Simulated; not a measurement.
# TiSi: symmetry broken, then relaxed, part 2 of 3

The task, for TiSi: relax the cell and break the symmetry and see whether a relaxation comes back.

DFT r2SCAN, scalar-relativistic, plane waves, PAW. Earlier steps stand in the parts before.

### Step 4. Zero of the scan

input.yaml reads:

```yaml
crystal:
  lattice:
    - [-3.6307050079, 0.0, 0.0]
    - [0.0, 0.0, 3.8135469854]
    - [0.0, 4.1550216231, 0.0]
  atoms:
    - { symbol: Ti, position: [0.0, 0.0, 0.5] }
    - { symbol: Ti, position: [0.5, 0.0, 0.0] }
    - { symbol: Si, position: [0.5, 0.5, 0.5] }
    - { symbol: Si, position: [0.0, 0.5, 0.0] }
basis:
  ecutwfc: 500
kpoints:
  mp_grid: { grid: [10, 10, 8] }
hamiltonian:
  xc: r2scan
scf:
  occupations: { method: gaussian, width: 0.15 }
output:
  forces: true
  stress: true
  eigenvalues: true
```

Launch:

```
dft run input.yaml --threads 1 --pin off --max-ram 2560MiB --backend cpu --events-out ev --progress --plain --runs-dir out
```

What it wrote:

```text
Warning: RAYON_NUM_THREADS=1 ignored (pool sized by the plan → 1); use --threads N
Engine: dft, aarch64-unknown-linux-gnu
Pseudopotentials: kind: paw
Pseudopotential: Ti, paw, valence charge 12, recommended cutoff 500 eV (meta_gga), Ti.paw
Pseudopotential: Si, paw, valence charge 4, recommended cutoff 500 eV (meta_gga), Si.paw
Functional definition: r2SCAN
  parameter k0 = 0.174
  parameter k1 = 0.065
  parameter a1 = 4.9479
  exchange = r2scan_x(k0 = k0, k1 = k1, a1 = a1)
  correlation = r2scan_c
Crystal: 4 atoms, lattice volume = 57.530 Å³
Basis set: ecut = 500 eV, 1463 PW (Γ), exchange–correlation on 108×120×128 points (64 copies of the dense FFT grid, shifted against one another)
Bands: 20, of which v1, the nominal top of the filled ones, is band 16 counted from 1 (15 counted from 0)
Symmetry: 16 space group operations
Space group: Cmmm (ITA 65), of the structure as read, at distance tolerance 3.9e-5 Å
k-points: 180 of 800
Non-local potential: Ti, projectors of the file, l = 0: 3, l = 1: 2, l = 2: 3, l = 3: 1
Non-local potential: Si, projectors of the file, l = 0: 2, l = 1: 2, l = 2: 2
PAW form: soft (Blöchl's): semilocal exchange-correlation on the pseudo side does not see the compensation charge
PAW frozen core: Ti, regenerated for the run's functional (the file was generated under x = pbe(κ = 0.804, μ = 0.2195149727645171), c = pbe(β = 0.06672455060314922))
PAW frozen core: Si, regenerated for the run's functional (the file was generated under x = pbe(κ = 0.804, μ = 0.2195149727645171), c = pbe(β = 0.06672455060314922))
PAW one-centre angular grid: Ti, 590 points (default); XC on 160 Gauss nodes
PAW one-centre angular grid: Si, 302 points (default); XC on 160 Gauss nodes
Initial density: superposition of atomic densities (neutral atoms: chi_scale 0, normalization atom), corrected by the library's trained network
Initial wavefunctions: pseudopotential atomic-orbital guess
Functional: x = r2scan, c = r2scan; τ floored in thin density (d = 2e-4 eV/Å³)
SCF iter   1: F=—  HF=-6288.946164 eV  |F-HF|=—  |Δ(HF+E_count)|=         —  Δρ=1.33e-2  dr2=9.06e-2  dr2_τ=4.63e-2  ethr=1.77e-3  ⟨swp⟩=5.0  Hψ=16705  notcnv=0
preconditioner: auto → Kerker (q_TF=auto, 2.474 Å⁻¹)  [metal: Δε(μ)=0.016 eV  Ē_g=5.768 eV  σ=0.150 eV  W_gap=0.06  n_scr=18 (ndim 8)  ℏωp=19.6 eV  f_vac=0.000  D(μ)=2.10/eV (n_scr^D=18)]
SCF iter   2: F=—  HF=-6289.030734 eV  |F-HF|=—  |Δ(HF+E_count)|=   8.46e-2  Δρ=4.52e-3  dr2=7.78e-3  dr2_τ=1.32e-3  ethr=2.83e-4  ⟨swp⟩=2.0  Hψ=8253  notcnv=0
SCF iter   3: F=—  HF=-6289.031824 eV  |F-HF|=—  |Δ(HF+E_count)|=   1.09e-3  Δρ=2.60e-3  dr2=2.81e-3  dr2_τ=1.09e-4  ethr=2.43e-5  ⟨swp⟩=1.0  Hψ=3600  notcnv=0
SCF iter   4: F=—  HF=-6289.032403 eV  |F-HF|=—  |Δ(HF+E_count)|=   5.79e-4  Δρ=3.67e-4  dr2=6.66e-5  dr2_τ=1.56e-6  ethr=8.78e-6  ⟨swp⟩=2.6  Hψ=5933  notcnv=0
SCF iter   5: F=—  HF=-6289.032406 eV  |F-HF|=—  |Δ(HF+E_count)|=   3.38e-6  Δρ=6.62e-5  dr2=2.59e-6  dr2_τ=1.15e-7  ethr=2.08e-7  ⟨swp⟩=2.1  Hψ=5104  notcnv=0
SCF iter   6: F=—  HF=-6289.032406 eV  |F-HF|=—  |Δ(HF+E_count)|=   9.86e-8  Δρ=1.51e-5  dr2=1.57e-7  dr2_τ=5.90e-9  ethr=8.09e-9  ⟨swp⟩=2.9  Hψ=6662  notcnv=0
SCF iter   7: F=-6289.032406 eV  HF=-6289.032406 eV  |F-HF|=1.47e-9  |Δ(HF+E_count)|=   1.78e-8  Δρ=3.06e-6  dr2=4.68e-9  dr2_τ=4.06e-10  ethr=3.13e-10  ⟨swp⟩=4.7  Hψ=13047  notcnv=0
the search or the solves at the SCF's close seem to have found levels that the self-consistency loop had missed (the run counts 2). By its estimate they hold under 1e-12 electrons; where the run keeps them, the occupations were computed again with them
SCF 1 converged in 7 iterations: F = -6289.032406 eV  dr2 = 4.68e-9
SCF converged after 7 iterations
Free energy (F): -6289.032406 eV
Harris-Foulkes:  -6289.032406 eV  (|F-HF|=1.47e-9)
Internal energy: -6289.008152 eV  (E = F + TS)
E sigma→0 (E₀):  -6289.020279 eV
Entropy (-TS):   -0.024255 eV (-6.064 meV/atom)
Fermi energy:    13.755873 eV
--- Per-component energies (eV) ---
  E_band       = -276.600270
  E_kinetic    = 635.532098
  E_local      = -1898.082362  (includes V_loc(G=0)·N_el)
  E_nonlocal   = 64.574212
  E_hartree    = 819.186957
  E_xc         = -293.284654
  E_vxc        = -372.191519  (∫ρ·V_xc dr)
  E_paw        = -3153.728635  (= ΣΔE_a)
  E_vpaw       = -367.492800  (= ΣTr[D̂ρ^β])
  E_aug_tail   = 0.000207  (compensation charges beyond the density's cutoff)
  E_vtau       = 22.685841  (kinetic-family band-sum trace: ∫τ·v_τ [+ j·A + Jᵃ·Aᵃ] dr)
  E_ewald      = -2462.546195
  E_core_change = -0.659780  (= ΣΔE_core)
  E_smearing   = -0.024255  (= −TS)
  E_closure    = -0.000000  (closes the sum)
  Σ components = -6289.032406   (vs F -6289.032406, Δ=0.00e0)
--- Forces (eV/Å), atoms counted from 1 ---
  atom   1  Ti    -0.00000000     0.00000000     0.00000000
  atom   2  Ti    -0.00000000     0.00000000     0.00000000
  atom   3  Si     0.00000000     0.00000000     0.00000000
  atom   4  Si     0.00000000     0.00000000     0.00000000
  max |Σ_I F_I| component: 1.34e-29 eV/Å
--- Stress (GPa, compression-positive) ---
        0.417026       0.000000      -0.000000
        0.000000      -0.406626      -0.000000
       -0.000000      -0.000000      -0.073659
  P = ⅓ Tr σ = -0.0211 GPa (-0.211 kbar)
--- Band table (eV; the first three rows and the last of 180) ---
  k-point 0: bands = ["-45.3403", "-45.1804", "-20.7658", "-20.7162", "-20.6845", "-20.5608", "-20.2363", "-20.1341", "1.0913", "7.7120", "9.6660", "11.0672", "11.6343", "11.8019", "12.3352", "12.4082", "12.8325", "13.3313", "15.6130", "16.3201"]
  k-point 1: bands = ["-45.3343", "-45.1865", "-20.7440", "-20.7102", "-20.6679", "-20.5666", "-20.2539", "-20.1606", "1.2375", "7.0389", "9.9650", "11.1922", "11.6001", "11.8854", "12.4035", "12.6486", "12.9048", "13.4052", "15.5098", "16.5053"]
  k-point 2: bands = ["-45.3170", "-45.2039", "-20.6932", "-20.6811", "-20.6206", "-20.5833", "-20.3037", "-20.2350", "1.6704", "5.7732", "10.5171", "11.5191", "11.5379", "12.1188", "12.2590", "12.5742", "13.6202", "13.8091", "15.2246", "15.8718"]
  k-point 179: bands = ["-45.2557", "-45.2557", "-20.8202", "-20.8202", "-20.6655", "-20.6655", "-20.1370", "-20.1370", "5.2769", "5.2769", "8.3233", "8.3233", "10.7532", "10.7532", "11.8326", "11.8326", "15.2206", "15.2206", "15.8300", "15.8300"]
```

Wall time 26 s (1 thread of Arm Neoverse V2, shared host); peak memory 0.58 GiB.

The cell is repeated 2 times, 4 atoms in all. Reference values: F = -6289.0324 eV; pressure -0.02 GPa; largest force 0.000 eV/Å; gap on the mesh none (metal).

### Step 5. The disturbance

All atoms moved at random, sigma 0.25 Å a component. Displacements in the unstrained cell, with the mean shift removed:

| atom | ux (Å) | uy (Å) | uz (Å) |
| --- | --- | --- | --- |
| Ti1 | -0.295 | 0.297 | 0.074 |
| Ti2 | 0.065 | -0.066 | 0.172 |
| Si3 | -0.302 | -0.005 | 0.025 |
| Si4 | 0.533 | -0.227 | -0.271 |

### Step 6. The disturbed cell, one point

input.yaml reads:

```yaml
crystal:
  lattice:
    - [-3.6307050079, 0.0, 0.0]
    - [0.0, 0.0, 3.8135469854]
    - [0.0, 4.1550216231, 0.0]
  atoms:
    - { symbol: Ti, position: [0.0813262346, 0.0194552948, 0.5714587475] }
    - { symbol: Ti, position: [0.4821627491, 0.0450163339, -0.0158127625] }
    - { symbol: Si, position: [0.5832209481, 0.5066236808, 0.4988959326] }
    - { symbol: Si, position: [-0.1467099318, 0.4289046905, -0.0545419175] }
basis:
  ecutwfc: 500
kpoints:
  mp_grid: { grid: [10, 10, 8] }
hamiltonian:
  xc: r2scan
scf:
  occupations: { method: gaussian, width: 0.15 }
output:
  forces: true
  stress: true
  eigenvalues: true
  write_density: true
  write_potential: true
  elf: true
  volumetric_format: npy
```

Launch:

```
dft run input.yaml --threads 1 --pin off --max-ram 2560MiB --backend cpu --events-out ev --progress --plain --runs-dir out
```

What it wrote, shortened:

```text
Warning: RAYON_NUM_THREADS=1 ignored (pool sized by the plan → 1); use --threads N
[...]
[... 4 set-up lines as earlier in the session ...]
[...]
Crystal: 4 atoms, lattice volume = 57.530 Å³
[...]
--- Stress (GPa, compression-positive) ---
       32.157271      -5.890895     -17.951901
       -5.890893      31.072101       2.491434
      -17.951900       2.491435      19.634238
  P = ⅓ Tr σ = 27.6212 GPa (276.212 kbar)
--- Band table (eV; the first three rows and the last of 404) ---
  k-point 0: bands = ["-45.4880", "-44.9988", "-21.3340", "-20.8530", "-20.6771", "-20.5225", "-20.2865", "-19.8000", "0.7665", "7.7467", "8.5797", "10.1286", "11.1241", "11.7853", "12.4455", "12.7133", "13.1045", "13.6165", "14.8952", "15.7630"]
[...]
```

Run time: 2 min. Hardware: 1 thread of Arm Neoverse V2, shared host; peak memory 0.78 GiB.

Density in a lattice plane of the grid's cell (edges 3.63 and 4.16 Å, at 0.019 of the third edge), which holds Ti.

Ten even steps from ' ' (0.13 e/Å³) to '@' (9.81 e/Å³):
```
            ::++##@@@@%%++::            
            ..--++####**==::            
              ..::------::              
                ........                
........                                
--====--::..                          ..
**####**==::                        ..--
%%@@@@%%**::..                      ::++
%%@@@@%%**::..                      ::++
**%%%%##==::                        ..==
--==++==::..                          ::
........                                
                                        
                                        
                                        
                                        
                ..........              
              ::--++++==::..            
            ..==**%%%%##++::            
            ::++%%@@@@%%**--..          
```
Columns run along the first of these edges and rows up along the second, over one cell in 20 and 20 even steps from the bottom left corner. Atoms in the plane (fractional): Ti at (0.08, 0.57), Ti at (0.48, 0.98).

ELF in the same plane.

Ten even steps from '0' (0.08) to '9' (0.66):
```
75310378511487301367
54311368866897312466
22111247899985213553
21222224556542123322
55554322221111232224
98888521111112221148
85579731123333210269
50038730023443100279
40038730024543100379
74479730023443100279
98899620124443200269
77776311234443211135
22322222333333322111
00011233221122333211
11112222110001223332
33222112233321112344
54310135778864111345
54200158999997301245
65200279744798400246
75200378400377400257
```
Columns run along the first of these edges and rows up along the second, over one cell in 20 and 20 even steps from the bottom left corner. Atoms in the plane (fractional): Ti at (0.08, 0.57), Ti at (0.48, 0.98).

Both are smooth fields of the valence electrons: close to the nuclei they are not physical.

Maxima of ELF outside the ion cores: 0.85 on the Si–Ti line, 1.0 Å from Si; 0.81 beside Si, off the lines to its neighbours, 1.1 Å from Si; 0.78 on the Si–Si line, 1.1 Å from Si.

### Step 7. The reference: the undisturbed cell on the scan's mesh

input.yaml reads:

```yaml
crystal:
  lattice:
    - [1.8153525039, -2.0775108116, 0.0]
    - [1.8153525039, 2.0775108116, 0.0]
    - [0.0, 0.0, 3.8135469854]
  atoms:
    - { symbol: Ti, position: [0.5, 0.5, 0.0] }
    - { symbol: Si, position: [0.0, 0.0, 0.5] }
basis:
  ecutwfc: 500
kpoints:
  mp_grid: { grid: [12, 12, 10] }
hamiltonian:
  xc: r2scan
scf:
  occupations: { method: gaussian, width: 0.15 }
output:
  forces: true
  stress: true
  eigenvalues: true
```

Launch:

```
dft run input.yaml --threads 1 --pin off --max-ram 2560MiB --backend cpu --events-out ev --progress --plain --runs-dir out
```

What it wrote:

```text
Warning: RAYON_NUM_THREADS=1 ignored (pool sized by the plan → 1); use --threads N
[... 10 set-up lines as earlier in the session ...]
Crystal: 2 atoms, lattice volume = 28.765 Å³
Basis set: ecut = 500 eV, 729 PW (Γ), exchange–correlation on 96×96×120 points (64 copies of the dense FFT grid, shifted against one another)
Bands: 12, of which v1, the nominal top of the filled ones, is band 8 counted from 1 (7 counted from 0)
[... 2 set-up lines as earlier in the session ...]
k-points: 258 of 1440
[... 10 set-up lines as earlier in the session ...]
SCF iter   1: F=—  HF=-3144.473366 eV  |F-HF|=—  |Δ(HF+E_count)|=         —  Δρ=1.32e-2  dr2=4.56e-2  dr2_τ=2.30e-2  ethr=1.77e-3  ⟨swp⟩=5.0  Hψ=17263  notcnv=0
preconditioner: auto → none  [metal: Δε(μ)=0.007 eV  Ē_g=6.830 eV  σ=0.150 eV  W_gap=0.02  n_scr=6 (ndim 8)  ℏωp=19.6 eV  f_vac=0.000  D(μ)=1.06/eV (n_scr^D=6)  sad-step TF]
SCF iter   2: F=—  HF=-3144.515591 eV  |F-HF|=—  |Δ(HF+E_count)|=   4.22e-2  Δρ=4.43e-3  dr2=3.68e-3  dr2_τ=6.74e-4  ethr=2.85e-4  ⟨swp⟩=2.5  Hψ=7874  notcnv=0  defer=1
SCF iter   3: F=—  HF=-3144.516143 eV  |F-HF|=—  |Δ(HF+E_count)|=   5.52e-4  Δρ=1.98e-3  dr2=7.71e-4  dr2_τ=4.09e-5  ethr=2.30e-5  ⟨swp⟩=2.3  Hψ=4248  notcnv=0  defer=1
SCF iter   4: F=—  HF=-3144.516509 eV  |F-HF|=—  |Δ(HF+E_count)|=   3.66e-4  Δρ=8.71e-4  dr2=3.16e-4  dr2_τ=1.75e-5  ethr=4.82e-6  ⟨swp⟩=2.6  Hψ=4850  notcnv=0  defer=1
SCF iter   5: F=—  HF=-3144.516477 eV  |F-HF|=—  |Δ(HF+E_count)|=   3.17e-5  Δρ=1.36e-4  dr2=1.56e-6  dr2_τ=2.70e-7  ethr=1.98e-6  ⟨swp⟩=2.1  Hψ=3779  notcnv=0  defer=1
SCF iter   6: F=—  HF=-3144.516478 eV  |F-HF|=—  |Δ(HF+E_count)|=   5.44e-7  Δρ=1.63e-5  dr2=4.18e-8  dr2_τ=2.26e-9  ethr=6.25e-10  ⟨swp⟩=3.0  Hψ=12750  notcnv=0
SCF iter   7: F=-3144.516478 eV  HF=-3144.516478 eV  |F-HF|=1.39e-9  |Δ(HF+E_count)|=   6.68e-9  Δρ=3.84e-6  dr2=2.07e-9  dr2_τ=5.99e-11  ethr=2.61e-10  ⟨swp⟩=2.0  Hψ=10036  notcnv=0
SCF 1 converged in 7 iterations: F = -3144.516478 eV  dr2 = 2.07e-9
SCF converged after 7 iterations
Free energy (F): -3144.516478 eV
Harris-Foulkes:  -3144.516478 eV  (|F-HF|=1.39e-9)
Internal energy: -3144.504273 eV  (E = F + TS)
E sigma→0 (E₀):  -3144.510375 eV
Entropy (-TS):   -0.012205 eV (-6.102 meV/atom)
Fermi energy:    13.743816 eV
--- Per-component energies (eV) ---
  E_band       = -138.306701
  E_kinetic    = 317.767190
  E_local      = -949.044415  (includes V_loc(G=0)·N_el)
  E_nonlocal   = 32.292319
  E_hartree    = 409.590692
  E_xc         = -146.640665
  E_vxc        = -186.094915  (∫ρ·V_xc dr)
  E_paw        = -1576.866510  (= ΣΔE_a)
  E_vpaw       = -183.752265  (= ΣTr[D̂ρ^β])
  E_aug_tail   = 0.000103  (compensation charges beyond the density's cutoff)
  E_vtau       = 11.343752  (kinetic-family band-sum trace: ∫τ·v_τ [+ j·A + Jᵃ·Aᵃ] dr)
  E_ewald      = -1231.273097
  E_core_change = -0.329890  (= ΣΔE_core)
  E_smearing   = -0.012205  (= −TS)
  E_closure    = 0.000000  (closes the sum)
  Σ components = -3144.516478   (vs F -3144.516478, Δ=0.00e0)
--- Forces (eV/Å), atoms counted from 1 ---
  atom   1  Ti    -0.00000000     0.00000000     0.00000000
  atom   2  Si     0.00000000     0.00000000     0.00000000
  max |Σ_I F_I| component: 6.21e-30 eV/Å
--- Stress (GPa, compression-positive) ---
        0.243877      -0.000000       0.000000
       -0.000000      -0.316093      -0.000000
        0.000000      -0.000000      -0.131520
  P = ⅓ Tr σ = -0.0679 GPa (-0.679 kbar)
--- Band table (eV; the first three rows and the last of 258) ---
  k-point 0: bands = ["-45.3411", "-20.7129", "-20.2389", "-20.1377", "1.0928", "11.0668", "11.6342", "12.3325", "15.6133", "16.3198", "17.1230", "19.4040"]
  k-point 1: bands = ["-45.3410", "-20.7174", "-20.2387", "-20.1375", "1.1919", "10.1586", "12.3602", "12.3917", "15.4703", "16.2348", "17.1307", "19.6874"]
  k-point 2: bands = ["-45.3405", "-20.7291", "-20.2383", "-20.1371", "1.4741", "8.9728", "12.4347", "13.1789", "15.1560", "16.0357", "17.1502", "20.4104"]
  k-point 257: bands = ["-45.1798", "-20.7643", "-20.6829", "-20.5847", "8.5254", "9.6522", "9.9596", "10.7169", "16.0825", "16.2452", "16.4960", "18.0647"]
```

Run time: 9.6 s. Hardware: 1 thread of Arm Neoverse V2, shared host; peak memory 0.45 GiB.

Reference values: F = -3144.5165 eV; pressure -0.07 GPa; largest force 0.000 eV/Å; gap on the mesh none (metal).

### Step 8. The disturbance

All atoms moved at random, sigma 0.05 Å a component. Displacements in the unstrained cell, with the mean shift removed:

| atom | ux (Å) | uy (Å) | uz (Å) |
| --- | --- | --- | --- |
| Ti1 | -0.043 | 0.070 | -0.023 |
| Si2 | 0.043 | -0.070 | 0.023 |

### Step 9. The disturbed cell, one point

input.yaml, as its differences from that of step 7:

```diff
@@ -6,4 +6,4 @@
   atoms:
-    - { symbol: Ti, position: [0.5, 0.5, 0.0] }
-    - { symbol: Si, position: [0.0, 0.0, 0.5] }
+    - { symbol: Ti, position: [0.4713604009, 0.5051332145, -0.0059811155] }
+    - { symbol: Si, position: [0.0286395991, -0.0051332145, 0.5059811155] }
 basis:
@@ -20 +20,5 @@
   eigenvalues: true
+  write_density: true
+  write_potential: true
+  elf: true
+  volumetric_format: npy
```

Launch:

```
dft run input.yaml --threads 1 --pin off --max-ram 2560MiB --backend cpu --events-out ev --progress --plain --runs-dir out
```

What it wrote, shortened:

```text
Warning: RAYON_NUM_THREADS=1 ignored (pool sized by the plan → 1); use --threads N
[...]
[... 4 set-up lines as earlier in the session ...]
[...]
Crystal: 2 atoms, lattice volume = 28.765 Å³
[...]
  atom   1  Ti     0.52773833    -0.19523989     0.40588532
  atom   2  Si    -0.52772022     0.19521718    -0.40592739
[...]
--- Stress (GPa, compression-positive) ---
        0.885129       0.111477       0.607551
        0.111474       0.745647      -0.538152
        0.607552      -0.538151       1.377457
  P = ⅓ Tr σ = 1.0027 GPa (10.027 kbar)
--- Band table (eV; the first three rows and the last of 724) ---
  k-point 0: bands = ["-45.3417", "-20.7156", "-20.2414", "-20.1406", "1.0981", "11.0217", "11.6698", "12.3065", "15.6224", "16.3019", "17.1075", "19.4301"]
[...]
```

Wall time 59 s (1 thread of Arm Neoverse V2, shared host); peak memory 0.72 GiB.

Density in a lattice plane of the grid's cell (edges 2.76 and 3.81 Å, at 0.505 of the third edge), which holds Ti.

Ten even steps from ' ' (0.16 e/Å³) to '@' (10.09 e/Å³):
```
        ::==**%%@@@@%%**==..        
        ..::==**####**==::..        
          ..::--====--::..          
              ........              
                                    
                                    
                                    
                                    
                                    
                                    
                                    
                                    
                                    
                                    
                                    
                                    
            ..::----::..            
        ..::==++****++==::..        
        ..==**%%@@@@%%**--..        
      ..::==##@@@@@@@@##==::        
```
Columns run along the first of these edges and rows up along the second, over one cell in 18 and 20 even steps from the bottom left corner. Atoms in the plane (fractional): Ti at (0.47, 0.99).

ELF in the same plane.

Ten even steps from ' ' (0.00) to '@' (0.69):
```
==--==**@@@@##==....==##@@@@**==--==
==----==##@@%%##****%%@@%%##==----==
++==::::--**%%@@@@@@@@%%**==::::==++
**++--::..::==**####**==::....--==**
##**==--......::::::::......::==**##
%%##**++--::..............::==++####
%%%%####++==--::::::::::--==++**##%%
%%%%%%####**++====------==++**####%%
%%%%%%%%####**++++========++**####%%
%%%%%%%%####**++++======++++**####%%
%%%%%%%%####**++++========++**####%%
%%%%%%####**++====------==++++**##%%
%%####**++==----::::::::--==++**####
####**++--::..............::==++**##
****==--....................::==++**
**==--::..::--++****++--::....::==++
++--::::--++##@@@@@@@@%%++--::::--==
==--::==**%%@@%%####%%@@%%**--::--==
==----++%%@@##==::::++##@@%%++----==
==--==**@@@@**::    ::**@@@@**==--==
```
Columns run along the first of these edges and rows up along the second, over one cell in 18 and 20 even steps from the bottom left corner. Atoms in the plane (fractional): Ti at (0.47, 0.99).

Both are smooth fields of the valence electrons: close to the nuclei they are not physical.

Maxima of ELF outside the ion cores: 0.84 beside Si, off the lines to its neighbours, 1.0 Å from Si.

(Part 2 of 3 ends here.)
